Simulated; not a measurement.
# TlSb4F13: checks on the settings of a gradient run, part 2 of 2

More tests of how the quadrupolar parameters of TlSb4F13 respond to changes of cell, atoms or settings. The cell is a COD entry. Its positions were relaxed in an earlier run. Planned: a check of accuracy; a check of width with kind.

DFT, PBE, plane-wave PAW, default files, scalar-relativistic, as far as a step names no other.

### 3 Trying other settings (scf.occupations.width = 0.001, scf.eigensolver.kind = davidson)

The input, input.yaml:

```yaml
crystal:
  lattice:
    - [-4.8185, 4.8185, 3.292]
    - [4.8185, -4.8185, 3.292]
    - [4.8185, 4.8185, -3.292]
  atoms:
    - { symbol: Tl, position: [0.5, 0.5, 0.0] }
    - { symbol: Sb, position: [0.0065638355, 0.2774686348, 0.2840324703] }
    - { symbol: Sb, position: [0.2774686348, 0.9934361645, 0.2709047993] }
    - { symbol: Sb, position: [0.9934361645, 0.7225313652, 0.7159675297] }
    - { symbol: Sb, position: [0.7225313652, 0.0065638355, 0.7290952007] }
    - { symbol: F, position: [0.0, 0.0, 0.0] }
    - { symbol: F, position: [0.5610104561, 0.8771991453, 0.4382096015] }
    - { symbol: F, position: [0.8771991453, 0.4389895439, 0.3161886892] }
    - { symbol: F, position: [0.4389895439, 0.1228008547, 0.5617903985] }
    - { symbol: F, position: [0.1228008547, 0.5610104561, 0.6838113108] }
    - { symbol: F, position: [0.4301993483, 0.3340640121, 0.3219797287] }
    - { symbol: F, position: [0.3340640121, 0.0120842833, 0.9038646638] }
    - { symbol: F, position: [0.0120842833, 0.1082196195, 0.6780202713] }
    - { symbol: F, position: [0.1082196195, 0.4301993483, 0.0961353362] }
    - { symbol: F, position: [0.5698006517, 0.6659359879, 0.6780202713] }
    - { symbol: F, position: [0.6659359879, 0.9879157167, 0.0961353362] }
    - { symbol: F, position: [0.9879157167, 0.8917803805, 0.3219797287] }
    - { symbol: F, position: [0.8917803805, 0.5698006517, 0.9038646638] }
kpoints:
  mp_grid: { grid: [4, 4, 4] }
scf:
  occupations: { method: fermi_dirac, width: 0.001 }
  eigensolver: { kind: davidson }
hamiltonian:
  xc: pbe
  pseudopotentials: { kind: paw }
output:
  forces: true
  stress: true
  populations: true
  efg: { quadrupole_moments_barn: { Sb: -0.543 }, contact_densities: true }
  write_density: true
  write_potential: true
  elf: true
  volumetric_format: npy
```

On the command line:

```bash
> dft run input.yaml --threads 1 --pin off --max-ram 3072MiB --backend cpu --events-out ev --progress --plain --runs-dir out
```

What it wrote:

```text
Warning: RAYON_NUM_THREADS=1 ignored (pool sized by the plan → 1); use --threads N
Sb, Tl: output.efg is read without spin–orbit coupling, which moves field gradients at and beside such atoms by some per cent and up to a factor of two; PAW files take it under magnetization.noncollinear and magnetization.spin_orbit
Engine: dft, aarch64-unknown-linux-gnu
Pseudopotentials: kind: paw
Pseudopotential: Tl, paw, valence charge 13, recommended cutoff 420 eV (normal), Tl.paw
Pseudopotential: Sb, paw, valence charge 15, recommended cutoff 420 eV (normal), Sb.paw
Pseudopotential: F, paw, valence charge 7, recommended cutoff 420 eV (normal), F.paw
Functional definition: PBE
  parameter kappa = 0.804
  parameter beta = 0.06672455060314922
  exchange = pbe_x(kappa = kappa, mu = beta*pi^2/3)
  correlation = pbe_c(beta = beta)
Crystal: 18 atoms, lattice volume = 305.734 Å³
Basis set: ecut = 420 eV, 6007 PW (Γ), exchange–correlation on 108×108×108 points (8 copies of the dense FFT grid, shifted against one another)
Bands: 100, of which v1, the nominal top of the filled ones, is band 82 counted from 1 (81 counted from 0)
Symmetry: 8 space group operations
Space group: I4/m (ITA 87), of the structure as read, at distance tolerance 6.7e-5 Å
k-points: 14 of 64
Non-local potential: Tl, projectors of the file, l = 0: 2, l = 1: 2, l = 2: 2, l = 3: 1
Non-local potential: Sb, projectors of the file, l = 0: 2, l = 1: 2, l = 2: 2, l = 3: 2
Non-local potential: F, projectors of the file, l = 0: 2, l = 1: 2, l = 2: 1
PAW form: soft (Blöchl's): semilocal exchange-correlation on the pseudo side does not see the compensation charge
PAW one-centre angular grid: Tl, 590 points (default); XC on 64 Gauss nodes
PAW one-centre angular grid: Sb, 590 points (default); XC on 64 Gauss nodes
PAW one-centre angular grid: F, 110 points (default); XC on 64 Gauss nodes
Initial density: superposition of atomic densities (neutral atoms: chi_scale 0, normalization atom), corrected by the library's trained network
Initial wavefunctions: pseudopotential atomic-orbital guess
Functional: x = pbe(κ = 0.804, μ = 0.2195149727645171), c = pbe(β = 0.06672455060314922)
SCF iter   1: F=—  HF=-47894.434289 eV  |F-HF|=—  |Δ(HF+E_count)|=         —  Δρ=2.47e-3  dr2=1.49e-2  ethr=1.77e-3  ⟨swp⟩=9.4  Hψ=5677  notcnv=0
preconditioner: auto → Resta (q_TF=auto, 2.459 Å⁻¹)  ε∞=3.0  [insulator: Δε(μ)=4.829 eV  Ē_g=19.349 eV  σ=0.001 eV  W_gap=1.00  n_scr=70 (ndim 8)  ℏωp=27.2 eV  f_vac=0.129  D(μ)=0.00/eV (n_scr^D=0)  ε∞_Penn≈3.0]
SCF iter   2: F=—  HF=-47894.437955 eV  |F-HF|=—  |Δ(HF+E_count)|=   3.67e-3  Δρ=1.32e-3  dr2=4.24e-3  ethr=9.06e-6  ⟨swp⟩=5.3  Hψ=4263  notcnv=0  defer=38
SCF iter   3: F=—  HF=-47894.437957 eV  |F-HF|=—  |Δ(HF+E_count)|=   1.75e-6  Δρ=6.10e-4  dr2=1.49e-3  ethr=2.58e-6  ⟨swp⟩=5.8  Hψ=3283  notcnv=0  defer=30
SCF iter   4: F=—  HF=-47894.437892 eV  |F-HF|=—  |Δ(HF+E_count)|=   6.56e-5  Δρ=2.80e-4  dr2=1.83e-4  ethr=9.07e-7  ⟨swp⟩=6.9  Hψ=3891  notcnv=0  defer=17
SCF iter   5: F=—  HF=-47894.438019 eV  |F-HF|=—  |Δ(HF+E_count)|=   1.28e-4  Δρ=1.14e-4  dr2=2.90e-5  ethr=1.12e-7  ⟨swp⟩=4.9  Hψ=3740  notcnv=0  defer=6
SCF iter   6: F=—  HF=-47894.438045 eV  |F-HF|=—  |Δ(HF+E_count)|=   2.58e-5  Δρ=6.80e-5  dr2=9.48e-6  ethr=1.77e-8  ⟨swp⟩=4.9  Hψ=4118  notcnv=0  defer=5
iter 7 solved again at ethr=5.18e-10 eV; its pass at ethr=5.78e-9 eV (dr2=8.50e-7 eV) is discarded
SCF iter   7: F=—  HF=-47894.438043 eV  |F-HF|=—  |Δ(HF+E_count)|=   2.02e-6  Δρ=2.05e-5  dr2=8.31e-7  ethr=5.18e-10  ⟨swp⟩=3.1  Hψ=5870  notcnv=0  defer=2
SCF iter   8: F=—  HF=-47894.438043 eV  |F-HF|=—  |Δ(HF+E_count)|=   3.62e-7  Δρ=1.09e-5  dr2=2.47e-7  ethr=5.07e-10  ⟨swp⟩=3.7  Hψ=3280  notcnv=0  defer=3
SCF iter   9: F=-47894.438043 eV  HF=-47894.438043 eV  |F-HF|=3.01e-8  |Δ(HF+E_count)|=   7.61e-8  Δρ=4.26e-6  dr2=3.79e-8  ethr=1.51e-10  ⟨swp⟩=3.1  Hψ=2998  notcnv=0  defer=3
SCF 1 converged in 9 iterations: F = -47894.438043 eV  dr2 = 3.79e-8
  Residual-converged pass: ⟨swp⟩=6.6  Hψ=6271  notcnv=0  max |occ|·‖R‖ = 9.5e-9 eV (tolerance 1.0e-8 eV)  dr2=3.77e-8  dr2_onsite=1.01e-8  max |Δocc| = 0.0e0
SCF converged after 9 iterations
Free energy (F): -47894.438043 eV
Harris-Foulkes:  -47894.438043 eV  (|F-HF|=3.01e-8)
Internal energy: -47894.438043 eV  (E = F + TS)
E sigma→0 (E₀):  -47894.438043 eV
Fermi energy:    5.441306 eV
--- Per-component energies (eV) ---
  E_band       = -1470.735344
  E_kinetic    = 3834.292486
  E_local      = -16520.264639  (includes V_loc(G=0)·N_el)
  E_nonlocal   = 2721.754489
  E_hartree    = 6721.148752
  E_xc         = -1818.483781
  E_vxc        = -1850.617944  (∫ρ·V_xc dr)
  E_paw        = -31065.760603  (= ΣΔE_a)
  E_vpaw       = -3098.231728  (= ΣTr[D̂ρ^β])
  E_aug_tail   = 0.026741  (compensation charges beyond the density's cutoff)
  E_ewald      = -11767.151489
  E_smearing   = -0.000000  (= −TS)
  E_closure    = -0.000000  (closes the sum)
  Σ components = -47894.438043   (vs F -47894.438043, Δ=0.00e0)
--- Forces (eV/Å), atoms counted from 1 ---
  atom   1  Tl     0.00000000     0.00000000    -0.00000000
  atom   2  Sb    -0.00186579     0.00136327     0.00000000
  atom   3  Sb    -0.00136327    -0.00186579    -0.00000000
  atom   4  Sb     0.00186579    -0.00136327    -0.00000000
  atom   5  Sb     0.00136327     0.00186579     0.00000000
  atom   6  F      0.00000000     0.00000000    -0.00000000
  atom   7  F     -0.00330497    -0.00115237     0.00000000
  atom   8  F      0.00115237    -0.00330497    -0.00000000
  atom   9  F      0.00330497     0.00115237    -0.00000000
  atom  10  F     -0.00115237     0.00330497     0.00000000
  atom  11  F      0.00085134     0.00022640     0.00032384
  atom  12  F     -0.00022640     0.00085134     0.00032384
  atom  13  F     -0.00085134    -0.00022640     0.00032384
  atom  14  F      0.00022640    -0.00085134     0.00032384
  atom  15  F     -0.00085134    -0.00022640    -0.00032384
  atom  16  F      0.00022640    -0.00085134    -0.00032384
  atom  17  F      0.00085134     0.00022640    -0.00032384
  atom  18  F     -0.00022640     0.00085134    -0.00032384
  max |Σ_I F_I| component: 7.59e-19 eV/Å
--- Stress (GPa, compression-positive) ---
        2.079630      -0.000000      -0.000000
        0.000000       2.079630       0.000000
       -0.000000       0.000000       0.989751
  P = ⅓ Tr σ = 1.7163 GPa (17.163 kbar)
--- PAW observables at the nuclei: V_zz in 10²¹ V/m², potentials from the cell's mean, atoms counted from 1 ---
  atom   1  Tl V_zz =    -4.101555   η = 0.0000   by run symmetry: allowed
            electrostatic potential = -17128.568896 V   contact ρ = 15284131.801805 e/Å³
  atom   2  Sb V_zz =   -31.808478   η = 0.1515   by run symmetry: allowed   C_q = +417.6352 MHz
            electrostatic potential = -8403.377455 V   contact ρ = 1350186.042420 e/Å³
  atom   3  Sb V_zz =   -31.808478   η = 0.1515   by run symmetry: allowed   C_q = +417.6352 MHz
            electrostatic potential = -8403.377455 V   contact ρ = 1350186.042420 e/Å³
  atom   4  Sb V_zz =   -31.808478   η = 0.1515   by run symmetry: allowed   C_q = +417.6352 MHz
            electrostatic potential = -8403.377455 V   contact ρ = 1350186.042420 e/Å³
  atom   5  Sb V_zz =   -31.808478   η = 0.1515   by run symmetry: allowed   C_q = +417.6352 MHz
            electrostatic potential = -8403.377455 V   contact ρ = 1350186.042420 e/Å³
  atom   6  F  V_zz =    -7.316186   η = 0.0000   by run symmetry: allowed
            electrostatic potential = -738.269026 V   contact ρ = 3128.646625 e/Å³
  atom   7  F  V_zz =   +10.672867   η = 0.2265   by run symmetry: allowed
            electrostatic potential = -737.387207 V   contact ρ = 3129.040847 e/Å³
  atom   8  F  V_zz =   +10.672867   η = 0.2265   by run symmetry: allowed
            electrostatic potential = -737.387207 V   contact ρ = 3129.040847 e/Å³
  atom   9  F  V_zz =   +10.672867   η = 0.2265   by run symmetry: allowed
            electrostatic potential = -737.387207 V   contact ρ = 3129.040847 e/Å³
  atom  10  F  V_zz =   +10.672867   η = 0.2265   by run symmetry: allowed
            electrostatic potential = -737.387207 V   contact ρ = 3129.040847 e/Å³
  atom  11  F  V_zz =   +11.641755   η = 0.2266   by run symmetry: allowed
            electrostatic potential = -737.149626 V   contact ρ = 3129.259877 e/Å³
  atom  12  F  V_zz =   +11.641755   η = 0.2266   by run symmetry: allowed
            electrostatic potential = -737.149626 V   contact ρ = 3129.259877 e/Å³
  atom  13  F  V_zz =   +11.641755   η = 0.2266   by run symmetry: allowed
            electrostatic potential = -737.149626 V   contact ρ = 3129.259877 e/Å³
  atom  14  F  V_zz =   +11.641755   η = 0.2266   by run symmetry: allowed
            electrostatic potential = -737.149626 V   contact ρ = 3129.259877 e/Å³
  atom  15  F  V_zz =   +11.641755   η = 0.2266   by run symmetry: allowed
            electrostatic potential = -737.149626 V   contact ρ = 3129.259877 e/Å³
  atom  16  F  V_zz =   +11.641755   η = 0.2266   by run symmetry: allowed
            electrostatic potential = -737.149626 V   contact ρ = 3129.259877 e/Å³
  atom  17  F  V_zz =   +11.641755   η = 0.2266   by run symmetry: allowed
            electrostatic potential = -737.149626 V   contact ρ = 3129.259877 e/Å³
  atom  18  F  V_zz =   +11.641755   η = 0.2266   by run symmetry: allowed
            electrostatic potential = -737.149626 V   contact ρ = 3129.259877 e/Å³
--- Band table (eV; the first three rows and the last of 14) ---
  k-point 0: bands = ["-24.6661", "-24.6654", "-24.6654", "-24.6634", "-24.6573", "-24.6474", "-24.6468", "-24.6468", "-24.4985", "-24.4960", "-24.4960", "-24.4937", "-24.4931", "-24.4923", "-24.4923", "-24.4854", "-24.4113", "-24.4075", "-24.4075", "-24.4054", "-18.7845", "-18.5738", "-18.5305", "-18.5305", "-18.0360", "-18.0360", "-17.9900", "-17.9084", "-17.8297", "-17.8152", "-17.6382", "-17.6382", "-16.6856", "-4.7508", "-4.6941", "-4.6896", "-4.6896", "-4.6664", "-4.4678", "-4.4678", "-4.2606", "-4.0249", "-1.2436", "-0.9012", "-0.9012", "-0.8103", "-0.8103", "-0.6163", "-0.5439", "-0.4312", "-0.3900", "-0.3900", "-0.3426", "-0.3350", "0.2254", "0.4165", "0.4405", "0.4405", "0.4527", "0.4858", "0.5523", "0.7972", "0.7972", "0.9043", "0.9080", "0.9080", "1.0150", "1.1846", "1.2229", "1.2799", "1.4617", "1.5068", "1.5068", "1.6688", "1.6688", "2.0231", "2.0231", "2.4414", "2.6789", "2.8903", "2.9041", "2.9041", "8.0592", "8.5301", "8.6408", "8.6408", "8.8615", "8.9662", "8.9662", "9.0964", "9.4292", "10.0307", "10.0307", "10.9004", "10.9004", "11.0341", "11.3746", "14.0222", "14.3125", "14.8035"]
  k-point 1: bands = ["-24.6664", "-24.6654", "-24.6650", "-24.6635", "-24.6558", "-24.6496", "-24.6485", "-24.6444", "-24.4985", "-24.4962", "-24.4960", "-24.4949", "-24.4935", "-24.4914", "-24.4902", "-24.4865", "-24.4110", "-24.4078", "-24.4077", "-24.4052", "-18.7555", "-18.6023", "-18.5525", "-18.5186", "-18.0491", "-18.0365", "-17.9700", "-17.9148", "-17.8237", "-17.8084", "-17.6503", "-17.6299", "-16.6851", "-4.7620", "-4.6959", "-4.6900", "-4.6894", "-4.6673", "-4.4403", "-4.4046", "-4.2641", "-4.0752", "-1.1910", "-0.9790", "-0.8868", "-0.8568", "-0.7547", "-0.6328", "-0.5986", "-0.5289", "-0.4568", "-0.4397", "-0.3435", "-0.2112", "0.1625", "0.3490", "0.3785", "0.4431", "0.5512", "0.5592", "0.6302", "0.6632", "0.8440", "0.8459", "0.8735", "0.9299", "1.0763", "1.1308", "1.2919", "1.3629", "1.4910", "1.5558", "1.5631", "1.6515", "1.7217", "1.9959", "2.0945", "2.4358", "2.7091", "2.7571", "2.8762", "2.9626", "8.0977", "8.2407", "8.5608", "8.7462", "8.9565", "8.9749", "8.9865", "9.2686", "9.3771", "9.7589", "10.1606", "10.7548", "11.0294", "11.0452", "11.3784", "14.4439", "14.4955", "14.5165"]
  k-point 2: bands = ["-24.6667", "-24.6654", "-24.6647", "-24.6636", "-24.6528", "-24.6517", "-24.6506", "-24.6432", "-24.4984", "-24.4963", "-24.4960", "-24.4958", "-24.4933", "-24.4893", "-24.4892", "-24.4887", "-24.4107", "-24.4081", "-24.4079", "-24.4049", "-18.6880", "-18.6731", "-18.5667", "-18.5100", "-18.0579", "-18.0370", "-17.9482", "-17.9272", "-17.8314", "-17.7841", "-17.6660", "-17.6222", "-16.6846", "-4.7727", "-4.6961", "-4.6904", "-4.6892", "-4.6669", "-4.4130", "-4.3012", "-4.2770", "-4.1597", "-1.0772", "-1.0591", "-1.0226", "-0.7566", "-0.7086", "-0.6772", "-0.6493", "-0.5886", "-0.5042", "-0.4540", "-0.3036", "-0.2427", "0.1223", "0.2456", "0.2943", "0.4389", "0.5834", "0.6561", "0.6743", "0.8096", "0.8322", "0.8676", "0.9060", "0.9510", "0.9808", "1.1174", "1.3062", "1.3358", "1.4326", "1.5592", "1.5863", "1.7602", "1.7984", "1.9699", "2.2915", "2.4309", "2.6540", "2.7533", "2.7694", "2.9727", "8.1115", "8.3880", "8.4094", "8.5089", "8.9286", "8.9801", "9.1502", "9.2727", "9.4171", "9.5344", "10.2883", "10.8018", "11.0587", "11.1044", "11.3260", "14.2433", "14.3308", "14.7133"]
  k-point 13: bands = ["-24.6672", "-24.6646", "-24.6646", "-24.6642", "-24.6549", "-24.6494", "-24.6470", "-24.6470", "-24.4988", "-24.4957", "-24.4957", "-24.4935", "-24.4932", "-24.4922", "-24.4922", "-24.4852", "-24.4111", "-24.4075", "-24.4075", "-24.4055", "-18.6224", "-18.6172", "-18.6172", "-18.5932", "-18.0928", "-17.9797", "-17.9490", "-17.9490", "-17.8633", "-17.7535", "-17.6376", "-17.6376", "-16.6842", "-4.7380", "-4.6930", "-4.6901", "-4.6901", "-4.6645", "-4.4604", "-4.4604", "-4.0873", "-4.0705", "-1.1074", "-1.1074", "-1.0338", "-0.8686", "-0.8012", "-0.7519", "-0.7442", "-0.7442", "-0.7158", "-0.2701", "-0.1303", "-0.1303", "-0.0796", "0.4902", "0.5216", "0.5216", "0.5346", "0.5359", "0.6090", "0.6090", "0.7073", "0.8646", "0.9787", "1.1285", "1.1285", "1.1356", "1.2625", "1.3941", "1.4773", "1.4773", "1.6064", "1.6064", "1.8706", "1.8706", "2.4116", "2.5918", "2.7963", "2.8178", "2.8178", "2.8988", "7.8603", "8.0132", "8.0731", "8.7231", "8.7231", "8.9277", "8.9277", "9.6869", "9.6869", "9.7256", "10.3883", "10.9812", "11.0366", "11.2218", "11.2218", "14.1238", "14.2440", "14.6978"]
--- Löwdin populations: 18 sites ---
  site symbol       q [e]
     0     Tl     12.4841
     1     Sb     13.2905
     2     Sb     13.2905
     3     Sb     13.2905
     4     Sb     13.2905
     5      F      7.5786
     6      F      7.5368
     7      F      7.5368
     8      F      7.5368
     9      F      7.5368
    10      F      7.4986
    11      F      7.4986
    12      F      7.4986
    13      F      7.4986
    14      F      7.4986
    15      F      7.4986
    16      F      7.4986
    17      F      7.4986
  spilling = 0.003898 (of n_electrons = 164.000000)
```

Wall time 48 s (1 thread of Arm Neoverse V2, shared host); peak memory 0.76 GiB.

The run ends with gap on the mesh 4.81 eV, largest force 0.004 eV/Å, pressure 1.7 GPa.

Beside the values of step 1 (V_zz in 10²¹ V/m²):

| site | atoms | V_zz, PBE relaxed | V_zz, new settings | η, PBE relaxed | η, new settings |
| --- | --- | --- | --- | --- | --- |
| Tl | 1 | -4.10 | -4.10 | 0.00 | 0.00 |
| Sb | 2, 3, 4, … | -31.8 | -31.8 | 0.15 | 0.15 |
| F6 | 6 | -7.32 | -7.32 | 0.00 | 0.00 |
| F7 | 7, 8, 9, … | 10.67 | 10.67 | 0.23 | 0.23 |
| F11 | 11, 12, 13, … | 11.64 | 11.64 | 0.23 | 0.23 |

The sizes of the gradients above 0.15 moved by less than 0.1 % at any site. The free energy stayed within 0.1 meV/atom.

### 4 Summary of results

This closing draws on all 2 parts.

| quantity | value |
| --- | --- |
| state (step 1) | gap on the mesh 4.81 eV, largest force 0.004 eV/Å, pressure 1.7 GPa |
| V_zz by site, step 1 (10²¹ V/m²) | Tl -4.10, Sb -31.8, F6 -7.32, F7 10.67, F11 11.64 |
| largest C_Q in size, step 1 | 418 MHz, ¹²¹Sb at Sb |
| step 2 (accuracy = medium) against step 1 | less than 0.1 % at any site |
| step 3 (scf.occupations.width = 0.001, scf.eigensolver.kind = davidson) against step 1 | less than 0.1 % at any site |

What this shows: Site Sb (3 F at 1.97–1.99 Å) carries the largest gradient. Spin–orbit coupling is left out, which by the program's warning shifts gradients at and beside heavy atoms such as Tl by some per cent, and by up to a factor of two. In separate tests V_zz from these PAW files lay typically within 2 to 3 % of all-electron values, with misses above 10 % on Sb. The gap, too, lacks spin–orbit coupling.

The gaps are Kohn-Sham values of a semilocal functional, not quasiparticle or optical gaps. Such gaps usually fall short of the measured ones; spin-orbit coupling, left out here, narrows gaps with Sb, Tl, so the two errors partly cancel.
